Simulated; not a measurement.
# TePb: under pressure

The task, for TePb: find the equilibrium cell, relax to small forces and stress and put it under pressure.

Computed with an electronic-structure code (DFT PBE, scalar-relativistic, plane waves, PAW, unless a step's input says otherwise).

**Measured values to compare with.**

From “Correlated local dipoles in PbTe”, 2017, arxiv:1709.02863, for a bulk crystal of TePb at 250 K: lattice constant a 6.4546 ± 0.0001 Å.

The runs below are set against these values where they give the same quantity.

### 1 The structure to begin with

The structure is cubic, space group Fm-3m (No. 225). Conventional cell: a = 6.454 Å, b = 6.454 Å, c = 6.454 Å, α = 90.00°, β = 90.00°, γ = 90.00°. Around Te (site symmetry m-3m) lie 6 Pb at 3.23 Å. Pb (site symmetry m-3m) is surrounded by 6 Te at 3.23 Å.

Coordinates:

```cif
data_structure
_symmetry_space_group_name_H-M 'Fm-3m'
_symmetry_Int_Tables_number 225
_cell_length_a 6.4540
_cell_length_b 6.4540
_cell_length_c 6.4540
_cell_angle_alpha 90.000
_cell_angle_beta 90.000
_cell_angle_gamma 90.000
_cell_volume 268.84
loop_
_atom_site_label
_atom_site_type_symbol
_atom_site_symmetry_multiplicity
_atom_site_Wyckoff_symbol
_atom_site_fract_x
_atom_site_fract_y
_atom_site_fract_z
_atom_site_occupancy
Te1 Te 4 b 0.50000 0.00000 0.00000 1
Pb1 Pb 4 a 0.00000 0.00000 0.00000 1
```

Source of the structure: the Crystallography Open Database.

### 2 Probe: one point at the start

Contents of input.yaml:

```yaml
crystal:
  lattice:
    - [0.0, 3.227, 3.227]
    - [3.227, 0.0, 3.227]
    - [3.227, 3.227, 0.0]
  atoms:
    - { symbol: Te, position: [0.5, 0.5, 0.5] }
    - { symbol: Pb, position: [0.0, 0.0, 0.0] }
basis:
  ecutwfc: 420
kpoints:
  mp_grid: { grid: [6, 6, 6] }
hamiltonian:
  xc: pbe
scf:
  occupations: { method: gaussian, width: 0.1 }
output:
  forces: true
  stress: true
  eigenvalues: true
```

Command:

```sh
$ dft run input.yaml --threads 1 --pin off --max-ram 1228MiB --backend cpu --events-out ev --progress --plain --runs-dir out
```

Log, cut to the lines that bear on the results:

```text
[...]
SCF converged after 7 iterations
Free energy (F): -18887.161688 eV
[...]
E sigma→0 (E₀):  -18887.161688 eV
Fermi energy:    9.127208 eV
[...]
--- Forces (eV/Å), atoms counted from 1 ---
  atom   1  Te     0.00000000    -0.00000000     0.00000000
  atom   2  Pb    -0.00000000     0.00000000     0.00000000
[...]
--- Stress (GPa, compression-positive) ---
        2.323000       0.000000      -0.000000
       -0.000000       2.323000      -0.000000
        0.000000      -0.000000       2.323000
  P = ⅓ Tr σ = 2.3230 GPa (23.230 kbar)
--- Band table (eV; the first three rows and the last of 16) ---
  k-point 0: bands = ["-27.4119", "-27.4119", "-27.4064", "-27.4064", "-27.4064", "-7.9754", "-7.9754", "-7.9667", "-7.9667", "-7.9667", "-3.2915", "3.1814", "7.3964", "7.3964", "7.3964", "12.8425", "12.8425", "12.8425", "14.5705"]
[...]
```

Wall time 2.8 s (1 thread of an Arm CPU, shared host); peak memory 0.38 GiB.

Read-out: pressure 2.3 GPa, largest force 0.00 eV/Å, gap on this mesh 0.72 eV. By this gap the next run takes a mesh of 8×8×8 and a smearing of 0.02 eV.

### 3 Relaxing cell and atoms

Contents of input.yaml:

```yaml
crystal:
  lattice:
    - [0.0, 3.227, 3.227]
    - [3.227, 0.0, 3.227]
    - [3.227, 3.227, 0.0]
  atoms:
    - { symbol: Te, position: [0.5, 0.5, 0.5] }
    - { symbol: Pb, position: [0.0, 0.0, 0.0] }
basis:
  ecutwfc: 420
kpoints:
  mp_grid: { grid: [8, 8, 8] }
hamiltonian:
  xc: pbe
scf:
  occupations: { method: gaussian, width: 0.02 }
output:
  forces: true
  stress: true
  eigenvalues: true
  write_density: true
  write_potential: true
  elf: true
  volumetric_format: npy
relax:
  adjacent_minimum: "off"
  f_tol: 0.005
  max_steps: 80
  cell: { stress_tol: 0.05 }
```

Command:

```sh
$ dft run input.yaml --threads 1 --pin off --max-ram 1228MiB --backend cpu --events-out ev --progress --plain --runs-dir out
```

Log:

```text
Warning: RAYON_NUM_THREADS=1 ignored (pool sized by the plan → 1); use --threads N
Engine: dft, aarch64-unknown-linux-gnu
Pseudopotentials: kind: paw
Pseudopotential: Te, paw, valence charge 16, recommended cutoff 420 eV (normal), Te.paw
Pseudopotential: Pb, paw, valence charge 14, recommended cutoff 420 eV (normal), Pb.paw
Functional definition: PBE
  parameter kappa = 0.804
  parameter beta = 0.06672455060314922
  exchange = pbe_x(kappa = kappa, mu = beta*pi^2/3)
  correlation = pbe_c(beta = beta)
Crystal: 2 atoms, lattice volume = 67.209 Å³
Basis set: ecut = 420 eV, 1363 PW (Γ), exchange–correlation on 64×64×64 points (8 copies of the dense FFT grid, shifted against one another)
Bands: 19, of which v1, the nominal top of the filled ones, is band 15 counted from 1 (14 counted from 0)
Symmetry: 48 space group operations
Space group: Fm-3m (ITA 225), of the structure as read, at distance tolerance 4.1e-5 Å
k-points: 29 of 512
Non-local potential: Te, projectors of the file, l = 0: 2, l = 1: 2, l = 2: 2, l = 3: 2
Non-local potential: Pb, projectors of the file, l = 0: 2, l = 1: 2, l = 2: 2, l = 3: 2
PAW form: soft (Blöchl's): semilocal exchange-correlation on the pseudo side does not see the compensation charge
PAW one-centre angular grid: Te, 590 points (default); XC on 64 Gauss nodes
PAW one-centre angular grid: Pb, 590 points (default); XC on 64 Gauss nodes
Initial density: superposition of atomic densities (neutral atoms: chi_scale 0, normalization atom), corrected by the library's trained network
Initial wavefunctions: pseudopotential atomic-orbital guess
Functional: x = pbe(κ = 0.804, μ = 0.2195149727645171), c = pbe(β = 0.06672455060314922)
SCF iter   1: F=—  HF=-18887.162645 eV  |F-HF|=—  |Δ(HF+E_count)|=         —  Δρ=5.11e-4  dr2=1.61e-4  ethr=1.77e-3  ⟨swp⟩=6.8  Hψ=2925  notcnv=0
preconditioner: auto → none  [insulator: Δε(μ)=0.720 eV  Ē_g=14.744 eV  σ=0.020 eV  W_gap=1.00  n_scr=14 (ndim 8)  ℏωp=20.3 eV  f_vac=0.014  D(μ)=0.00/eV (n_scr^D=0)  ε∞_Penn≈2.9]
SCF iter   2: F=—  HF=-18887.160792 eV  |F-HF|=—  |Δ(HF+E_count)|=   1.85e-3  Δρ=3.79e-4  dr2=8.06e-5  ethr=5.38e-7  ⟨swp⟩=3.0  Hψ=1532  notcnv=0
SCF iter   3: F=—  HF=-18887.160791 eV  |F-HF|=—  |Δ(HF+E_count)|=   1.16e-6  Δρ=1.88e-4  dr2=1.48e-5  ethr=2.69e-7  ⟨swp⟩=2.0  Hψ=766  notcnv=0
SCF iter   4: F=—  HF=-18887.160816 eV  |F-HF|=—  |Δ(HF+E_count)|=   2.56e-5  Δρ=6.53e-5  dr2=3.19e-6  ethr=4.95e-8  ⟨swp⟩=2.0  Hψ=986  notcnv=0
SCF iter   5: F=—  HF=-18887.160815 eV  |F-HF|=—  |Δ(HF+E_count)|=   1.65e-6  Δρ=3.15e-5  dr2=7.85e-7  ethr=1.06e-8  ⟨swp⟩=2.0  Hψ=977  notcnv=0
SCF iter   6: F=-18887.160814 eV  HF=-18887.160814 eV  |F-HF|=1.02e-7  |Δ(HF+E_count)|=   2.45e-7  Δρ=1.06e-5  dr2=8.44e-8  ethr=3.33e-10  ⟨swp⟩=8.0  Hψ=4164  notcnv=0
SCF 1 converged in 6 iterations: F = -18887.160814 eV  dr2 = 8.44e-8
relax step   1: F+E_penalty+E_count = -18887.16081426 eV  Δ(F+E_penalty+E_count) = +0.000e0 eV  max|allowed force component| = 2.340e-29 eV/Å  Δτ_max = 0.0000 Å  P = +2.315 GPa  Ω = 67.209 Å³  (6 SCF iters, dr2 threshold 1.00e-7 eV, accepted)
Crystal: 2 atoms, lattice volume = 71.962 Å³
Basis set: ecut = 420 eV, 1411 PW (Γ), exchange–correlation on 64×64×64 points (8 copies of the dense FFT grid, shifted against one another)
Initial density: handed on by an earlier stage of this run
Initial wavefunctions: those handed on with the density
iter 1 solved again at ethr=4.13e-6 eV; its pass at ethr=3.10e-3 eV (dr2=1.24e-3 eV) is discarded
SCF iter   1: F=—  HF=-18887.183355 eV  |F-HF|=—  |Δ(HF+E_count)|=         —  Δρ=9.91e-4  dr2=1.01e-3  ethr=4.13e-6  ⟨swp⟩=2.9  Hψ=4011  notcnv=0
preconditioner: auto → none  [insulator: Δε(μ)=0.861 eV  Ē_g=14.540 eV  σ=0.020 eV  W_gap=1.00  n_scr=14 (ndim 8)  ℏωp=19.6 eV  f_vac=0.029  D(μ)=0.00/eV (n_scr^D=0)  ε∞_Penn≈2.8]
SCF iter   2: F=—  HF=-18887.183456 eV  |F-HF|=—  |Δ(HF+E_count)|=   1.01e-4  Δρ=4.75e-4  dr2=2.28e-4  ethr=3.37e-6  ⟨swp⟩=1.9  Hψ=591  notcnv=0
SCF iter   3: F=—  HF=-18887.183559 eV  |F-HF|=—  |Δ(HF+E_count)|=   1.03e-4  Δρ=2.18e-4  dr2=7.34e-5  ethr=7.61e-7  ⟨swp⟩=3.0  Hψ=986  notcnv=0
SCF iter   4: F=—  HF=-18887.183545 eV  |F-HF|=—  |Δ(HF+E_count)|=   1.38e-5  Δρ=4.00e-5  dr2=8.21e-7  ethr=2.45e-7  ⟨swp⟩=2.2  Hψ=755  notcnv=0
SCF iter   5: F=-18887.183546 eV  HF=-18887.183546 eV  |F-HF|=3.01e-8  |Δ(HF+E_count)|=   7.04e-7  Δρ=7.95e-6  dr2=2.51e-8  ethr=6.67e-10  ⟨swp⟩=11.7  Hψ=4379  notcnv=0
SCF 2 converged in 5 iterations: F = -18887.183546 eV  dr2 = 2.51e-8
relax step   2: F+E_penalty+E_count = -18887.18354580 eV  Δ(F+E_penalty+E_count) = -2.273e-2 eV  max|allowed force component| = 1.354e-29 eV/Å  Δτ_max = 0.0000 Å  P = -0.561 GPa  Ω = 71.962 Å³  energy of the carried Pulay correction = -6.310e-4 eV  (5 SCF iters, dr2 threshold 2.00e-7 eV, accepted)
Crystal: 2 atoms, lattice volume = 70.982 Å³
iter 1 solved again at ethr=2.24e-7 eV; its pass at ethr=3.10e-3 eV (dr2=6.72e-5 eV) is discarded
SCF iter   1: F=—  HF=-18887.185563 eV  |F-HF|=—  |Δ(HF+E_count)|=         —  Δρ=1.91e-4  dr2=3.65e-5  ethr=2.24e-7  ⟨swp⟩=3.0  Hψ=3731  notcnv=0
preconditioner: auto → none  [insulator: Δε(μ)=0.830 eV  Ē_g=14.582 eV  σ=0.020 eV  W_gap=1.00  n_scr=14 (ndim 8)  ℏωp=19.7 eV  f_vac=0.019  D(μ)=0.00/eV (n_scr^D=0)  ε∞_Penn≈2.8]
SCF iter   2: F=—  HF=-18887.185565 eV  |F-HF|=—  |Δ(HF+E_count)|=   1.87e-6  Δρ=9.10e-5  dr2=8.03e-6  ethr=1.22e-7  ⟨swp⟩=1.8  Hψ=573  notcnv=0
SCF iter   3: F=—  HF=-18887.185568 eV  |F-HF|=—  |Δ(HF+E_count)|=   2.89e-6  Δρ=3.91e-5  dr2=2.24e-6  ethr=2.68e-8  ⟨swp⟩=3.0  Hψ=986  notcnv=0
SCF iter   4: F=-18887.185567 eV  HF=-18887.185567 eV  |F-HF|=1.27e-8  |Δ(HF+E_count)|=   5.25e-7  Δρ=8.29e-6  dr2=3.52e-8  ethr=6.67e-10  ⟨swp⟩=8.6  Hψ=4367  notcnv=0
SCF 3 converged in 4 iterations: F = -18887.185567 eV  dr2 = 3.52e-8
relax step   3: F+E_penalty+E_count = -18887.18556743 eV  Δ(F+E_penalty+E_count) = -2.022e-3 eV  max|allowed force component| = 4.497e-29 eV/Å  Δτ_max = 0.0000 Å  P = -0.053 GPa  Ω = 70.982 Å³  energy of the carried Pulay correction = -5.067e-4 eV  (4 SCF iters, dr2 threshold 2.00e-7 eV, accepted)
Crystal: 2 atoms, lattice volume = 70.882 Å³
iter 1 solved again at ethr=9.20e-9 eV; its pass at ethr=3.10e-3 eV (dr2=2.76e-6 eV) is discarded
SCF iter   1: F=—  HF=-18887.185596 eV  |F-HF|=—  |Δ(HF+E_count)|=         —  Δρ=2.22e-5  dr2=4.24e-7  ethr=9.20e-9  ⟨swp⟩=3.0  Hψ=3543  notcnv=0
preconditioner: auto → none  [insulator: Δε(μ)=0.828 eV  Ē_g=14.585 eV  σ=0.020 eV  W_gap=1.00  n_scr=14 (ndim 8)  ℏωp=19.7 eV  f_vac=0.019  D(μ)=0.00/eV (n_scr^D=0)  ε∞_Penn≈2.8]
SCF iter   2: F=—  HF=-18887.185596 eV  |F-HF|=—  |Δ(HF+E_count)|=   8.42e-7  Δρ=1.14e-5  dr2=1.12e-7  ethr=1.41e-9  ⟨swp⟩=1.6  Hψ=573  notcnv=0
SCF iter   3: F=—  HF=-18887.185596 eV  |F-HF|=—  |Δ(HF+E_count)|=   9.05e-8  Δρ=4.40e-6  dr2=3.25e-8  ethr=3.72e-10  ⟨swp⟩=2.0  Hψ=696  notcnv=0
SCF iter   4: F=-18887.185596 eV  HF=-18887.185596 eV  |F-HF|=8.73e-11  |Δ(HF+E_count)|=   9.51e-9  Δρ=7.72e-7  dr2=3.01e-10  ethr=2.30e-11  ⟨swp⟩=6.6  Hψ=3379  notcnv=0
SCF 4 converged in 4 iterations: F = -18887.185596 eV  dr2 = 3.01e-10
relax step   4: F+E_penalty+E_count = -18887.18559643 eV  Δ(F+E_penalty+E_count) = -2.900e-5 eV  max|allowed force component| = 6.889e-29 eV/Å  Δτ_max = 0.0000 Å  P = +0.001 GPa  Ω = 70.882 Å³  energy of the carried Pulay correction = -4.939e-4 eV  (4 SCF iters, dr2 threshold 6.91e-9 eV, accepted)
Initial wavefunctions: pseudopotential atomic-orbital guess (no wavefunctions were taken with the density)
iter 1 solved again at ethr=1.96e-7 eV; its pass at ethr=3.10e-3 eV (dr2=5.87e-5 eV) is discarded
SCF iter   1: F=—  HF=-18887.185421 eV  |F-HF|=—  |Δ(HF+E_count)|=         —  Δρ=2.27e-4  dr2=1.28e-6  ethr=1.96e-7  ⟨swp⟩=3.6  Hψ=4431  notcnv=0
preconditioner: auto → none  [insulator: Δε(μ)=0.829 eV  Ē_g=14.585 eV  σ=0.020 eV  W_gap=1.00  n_scr=14 (ndim 8)  ℏωp=19.7 eV  f_vac=0.019  D(μ)=0.00/eV (n_scr^D=0)  ε∞_Penn≈2.8]
SCF iter   2: F=—  HF=-18887.185928 eV  |F-HF|=—  |Δ(HF+E_count)|=   5.07e-4  Δρ=1.13e-4  dr2=2.71e-7  ethr=4.26e-9  ⟨swp⟩=2.6  Hψ=1003  notcnv=0
SCF iter   3: F=—  HF=-18887.186090 eV  |F-HF|=—  |Δ(HF+E_count)|=   1.63e-4  Δρ=1.86e-5  dr2=3.48e-8  ethr=9.04e-10  ⟨swp⟩=2.2  Hψ=760  notcnv=0
SCF iter   4: F=—  HF=-18887.186094 eV  |F-HF|=—  |Δ(HF+E_count)|=   4.05e-6  Δρ=4.52e-6  dr2=3.47e-9  ethr=1.16e-10  ⟨swp⟩=2.0  Hψ=838  notcnv=0
SCF iter   5: F=—  HF=-18887.186095 eV  |F-HF|=—  |Δ(HF+E_count)|=   2.42e-7  Δρ=4.68e-7  dr2=5.31e-11  ethr=1.16e-11  ⟨swp⟩=2.0  Hψ=698  notcnv=0
SCF iter   6: F=-18887.186095 eV  HF=-18887.186095 eV  |F-HF|=0.00e0  |Δ(HF+E_count)|=   1.70e-9  Δρ=6.37e-8  dr2=2.90e-12  ethr=1.00e-12  ⟨swp⟩=6.9  Hψ=2834  notcnv=0
SCF 5 converged in 6 iterations: F = -18887.186095 eV  dr2 = 2.90e-12
relax step   5: F+E_penalty+E_count = -18887.18609461 eV  Δ(F+E_penalty+E_count) = -4.982e-4 eV  max|allowed force component| = 6.889e-29 eV/Å  Δτ_max = 0.0000 Å  P = +0.000 GPa  Ω = 70.882 Å³  stress off target by 5.09e-5 GPa  SCF on the basis re-selected at this cell (its energy is not comparable with the rows above)  (6 SCF iters)
basis re-selected at this cell: Δ(F+E_penalty+E_count) = -4.982e-4 eV, ΔP = -0.001 GPa vs the last step (what re-selecting the basis moved, of the pressure what is left beyond the Pulay correction that the steps carried, after the strain that the cell walked since its last selection, with what the two solves' SCF thresholds leave and, on support functions, any second-order correction that the steps lacked; it is no measure of the basis error at this ecutwfc). This SCF's stress stands 5.09e-5 GPa from its target on what of the cell is left free (relax.cell.stress_tol is 5.00e-2 GPa) and its largest allowed force component is 6.89e-29 eV/Å (relax.f_tol is 5.00e-3 eV/Å): within both
SCF converged after 6 iterations
Free energy (F): -18887.186095 eV
Harris-Foulkes:  -18887.186095 eV  (|F-HF|=0.00e0)
Internal energy: -18887.186095 eV  (E = F + TS)
E sigma→0 (E₀):  -18887.186095 eV
Fermi energy:    8.340460 eV
--- Per-component energies (eV) ---
  E_band       = -335.002566
  E_kinetic    = 467.032327
  E_local      = -2459.338118  (includes V_loc(G=0)·N_el)
  E_nonlocal   = 39.733629
  E_hartree    = 1283.003484
  E_xc         = -344.959462
  E_vxc        = -236.283461  (∫ρ·V_xc dr)
  E_paw        = -15066.426582  (= ΣΔE_a)
  E_vpaw       = -712.153801  (= ΣTr[D̂ρ^β])
  E_aug_tail   = -0.000160  (compensation charges beyond the density's cutoff)
  E_ewald      = -2806.231212
  E_smearing   = -0.000000  (= −TS)
  E_closure    = 0.000000  (closes the sum)
  Σ components = -18887.186095   (vs F -18887.186095, Δ=0.00e0)
--- Forces (eV/Å), atoms counted from 1 ---
  atom   1  Te    -0.00000000     0.00000000     0.00000000
  atom   2  Pb     0.00000000    -0.00000000     0.00000000
  max |Σ_I F_I| component: 1.31e-28 eV/Å
--- Stress (GPa, compression-positive) ---
        0.000051      -0.000000      -0.000000
       -0.000000       0.000051      -0.000000
       -0.000000      -0.000000       0.000051
  P = ⅓ Tr σ = 0.0001 GPa (0.001 kbar)
--- Band table (eV; the first three rows and the last of 29) ---
  k-point 0: bands = ["-28.0477", "-28.0477", "-28.0434", "-28.0434", "-28.0434", "-8.7260", "-8.7260", "-8.7210", "-8.7210", "-8.7210", "-3.6921", "2.2197", "6.7652", "6.7652", "6.7652", "11.9491", "11.9491", "11.9491", "13.8587"]
  k-point 1: bands = ["-28.0477", "-28.0477", "-28.0433", "-28.0433", "-28.0433", "-8.7276", "-8.7276", "-8.7206", "-8.7192", "-8.7192", "-3.5676", "1.8511", "6.8027", "6.8027", "6.9588", "11.2135", "11.3997", "11.3997", "13.7028"]
  k-point 2: bands = ["-28.0476", "-28.0476", "-28.0433", "-28.0432", "-28.0432", "-8.7320", "-8.7320", "-8.7198", "-8.7141", "-8.7141", "-3.2115", "0.9967", "6.9184", "6.9184", "7.3385", "10.0787", "10.4329", "10.4329", "13.9866"]
  k-point 28: bands = ["-28.0478", "-28.0475", "-28.0431", "-28.0431", "-28.0427", "-8.7597", "-8.7275", "-8.7148", "-8.7148", "-8.7001", "-2.0448", "0.1279", "4.4848", "4.4848", "7.6466", "9.6516", "13.1308", "13.1308", "14.6812"]
--- Relaxed structure (4 steps of the walk, 4 accepted, 1 SCFs on fresh bases) ---
  F+E_penalty+E_count = -18887.18609461 eV   max|allowed force component| = 6.889e-29 eV/Å   (the final SCF, on the basis selected at the relaxed cell)
  cell:  # Å, volume = 70.8825 Å³
    - [-1.3120582984706143e-33, 3.284754933902142, 3.284754933902142]
    - [3.284754933902142, -1.7069496310200225e-33, 3.284754933902142]
    - [3.284754933902142, 3.284754933902142, 1.9107645123358464e-34]
  atoms:
    - { symbol: Te, position: [0.5000000000000001, 0.5000000000000001, 0.5000000000000001] }
    - { symbol: Pb, position: [-2.3375350528394587e-34, 2.287800264480063e-34, 1.293104497314938e-34] }
```

Wall time 24 s (1 thread of an Arm CPU, shared host); peak memory 0.43 GiB.

Step by step:

```csv
step,E - E(step 1) (eV/cell),largest force component (eV/Å),pressure (GPa),volume (Å³)
1,0.0000,0.0000,2.31,67.21
2,-0.0227,0.0000,-0.56,71.96
3,-0.0248,0.0000,-0.05,70.98
4,-0.0248,0.0000,0.00,70.88
5,-0.0253,0.0000,0.00,70.88
```

Step 1 is the start. Step 5 repeats the geometry before it on a plane-wave basis chosen anew for that cell, so its energy need not be comparable with the rows above.

Lengths and angles in the start's conventional setting:

|  | before | after | change |
| --- | --- | --- | --- |
| a (Å) | 6.454 | 6.570 | +1.8 % |
| b (Å) | 6.454 | 6.570 | +1.8 % |
| c (Å) | 6.454 | 6.570 | +1.8 % |
| volume (Å³/atom) | 33.60 | 35.44 | +5.5 % |
| shortest distance (Å) | 3.227 | 3.285 | +1.8 % |
| space group (0.01 Å) | Fm-3m | Fm-3m | same |

Forces and stress were held to the start's 48 operations: a distortion of lower symmetry was not tested.

Axes a, b and c in the maps are those of this run's conventional cell (a, b, c = 6.570, 6.570, 6.570 Å).

Density in a lattice plane of the grid's cell (edges 6.57 and 6.57 Å, at 0.000 of the third edge), which holds Te and Pb.

Ten even steps from ' ' (0.04 e/Å³) to '@' (17.55 e/Å³):
```
----..              ..==**==..              ..--
....                  ......                  ..
                                                
                                                
                                                
                                                
                                                
....                  ......                  ..
**==..              ..------..              ..==
@@##::              ::==++==::              ::##
**==..              ..------..              ..==
....                  ......                  ..
                                                
                                                
                                                
                                                
                                                
....                  ......                  ..
----..              ..==**==..              ..--
++==::              ::##@@##::              ::==
```
Columns run along the first of these edges and rows up along the second, over one cell in 24 and 20 even steps from the bottom left corner. Atoms in the plane (fractional): Te at (0.00, 0.50), Te at (0.50, 0.00), Pb at (0.00, 0.00), Pb at (0.50, 0.50).

ELF in the same plane.

Values, 12 rows by 12 columns:
```
0.18 0.39 0.32 0.32 0.64 0.42 0.17 0.42 0.64 0.32 0.32 0.39
0.36 0.32 0.18 0.16 0.56 0.64 0.60 0.64 0.56 0.16 0.18 0.32
0.37 0.32 0.16 0.07 0.16 0.32 0.37 0.32 0.16 0.07 0.16 0.32
0.60 0.64 0.56 0.16 0.18 0.32 0.36 0.32 0.18 0.16 0.56 0.64
0.17 0.42 0.64 0.32 0.32 0.39 0.18 0.39 0.32 0.32 0.64 0.42
0.42 0.17 0.60 0.37 0.36 0.18 0.00 0.18 0.36 0.37 0.60 0.17
0.17 0.42 0.64 0.32 0.32 0.39 0.18 0.39 0.32 0.32 0.64 0.42
0.60 0.64 0.56 0.16 0.18 0.32 0.36 0.32 0.18 0.16 0.56 0.64
0.37 0.32 0.16 0.07 0.16 0.32 0.37 0.32 0.16 0.07 0.16 0.32
0.36 0.32 0.18 0.16 0.56 0.64 0.60 0.64 0.56 0.16 0.18 0.32
0.18 0.39 0.32 0.32 0.64 0.42 0.17 0.42 0.64 0.32 0.32 0.39
0.00 0.18 0.36 0.37 0.60 0.17 0.42 0.17 0.60 0.37 0.36 0.18
```
Columns run along the first of these edges and rows up along the second, over one cell in 12 and 12 even steps from the bottom left corner. Atoms in the plane (fractional): Te at (0.00, 0.50), Te at (0.50, 0.00), Pb at (0.00, 0.00), Pb at (0.50, 0.50).

Both are smooth fields of the valence electrons: close to the nuclei they are not physical.

Outside the cores ELF peaks at 0.68 beside Te, off the lines to its neighbours, 1.4 Å from Te; 0.65 on the Te–Pb line, 1.4 Å from Te.

### 4 Changed: ecutwfc 58.8 Ry, dispersion d3bjatm, dr2_threshold 1.0e-06

Contents of input.yaml:

```yaml
crystal:
  lattice:
    - [0.0, 3.2847549339, 3.2847549339]
    - [3.2847549339, 0.0, 3.2847549339]
    - [3.2847549339, 3.2847549339, 0.0]
  atoms:
    - { symbol: Te, position: [0.5, 0.5, 0.5] }
    - { symbol: Pb, position: [0.0, 0.0, 0.0] }
basis:
  ecutwfc: "58.8 Ry"
kpoints:
  mp_grid: { grid: [8, 8, 8] }
hamiltonian:
  xc: pbe
  dispersion: d3bjatm
scf:
  occupations: { method: gaussian, width: 0.02 }
  convergence: { dr2_threshold: 1.0e-06 }
output:
  forces: true
  eigenvalues: true
  stress: true
```

Command:

```sh
$ dft run input.yaml --threads 1 --pin off --max-ram 1228MiB --backend cpu --events-out ev --progress --plain --runs-dir out
```

Log, cut to the lines that bear on the results:

```text
Warning: scf.convergence.dr2_threshold = 1e-6 eV is looser than this run's default, which is 1e-7 eV or tighter. The error in the forces grows as the threshold's square root, so leave the key out unless less accurate forces are enough
Warning: output.stress: scf.convergence.dr2_threshold = 1e-6 eV is looser than the 2e-10 eV advised for a printed stress (1e-10 eV for each atom of the cell: 2). What an SCF threshold leaves in a stress goes as its square root, and in the free energy as the threshold itself, and one [...]
Warning: RAYON_NUM_THREADS=1 ignored (pool sized by the plan → 1); use --threads N
[...]
[... 1 set-up line as earlier in the session ...]
[...]
SCF converged after 6 iterations
Free energy (F): -18887.917127 eV
[...]
E sigma→0 (E₀):  -18887.917127 eV
Fermi energy:    8.340193 eV
[...]
--- Forces (eV/Å), atoms counted from 1 ---
  atom   1  Te     0.00000000    -0.00000000     0.00000000
  atom   2  Pb    -0.00000000     0.00000000     0.00000000
[...]
--- Stress (GPa, compression-positive) ---
       -1.468420      -0.000000      -0.000000
        0.000000      -1.468420       0.000000
        0.000000      -0.000000      -1.468420
  P = ⅓ Tr σ = -1.4684 GPa (-14.684 kbar)
--- Band table (eV; the first three rows and the last of 29) ---
  k-point 0: bands = ["-28.0503", "-28.0503", "-28.0459", "-28.0459", "-28.0459", "-8.7271", "-8.7271", "-8.7220", "-8.7220", "-8.7220", "-3.6923", "2.2192", "6.7651", "6.7651", "6.7651", "11.9489", "11.9489", "11.9489", "13.8581"]
[...]
```

Wall time 11 s (1 thread of an Arm CPU, shared host); peak memory 0.51 GiB.

| run | ending | energy change | pressure (GPa) | gap (eV) | force (eV/Å) | cycles | time |
| --- | --- | --- | --- | --- | --- | --- | --- |
| step 3 | converged | 0 | 0.0 | 0.83 | 0.00 | - | 24 s |
| variant | converged | -365.5 meV/atom (offset of the dispersion model) | -1.5 | 0.83 | 0.00 | 6 | 11 s |

Changing the cutoff, dispersion term and convergence setting moves the energy by -365.5 meV/atom, and the pressure goes from 0.0 to -1.5 GPa.

[end of part 1 of 4]
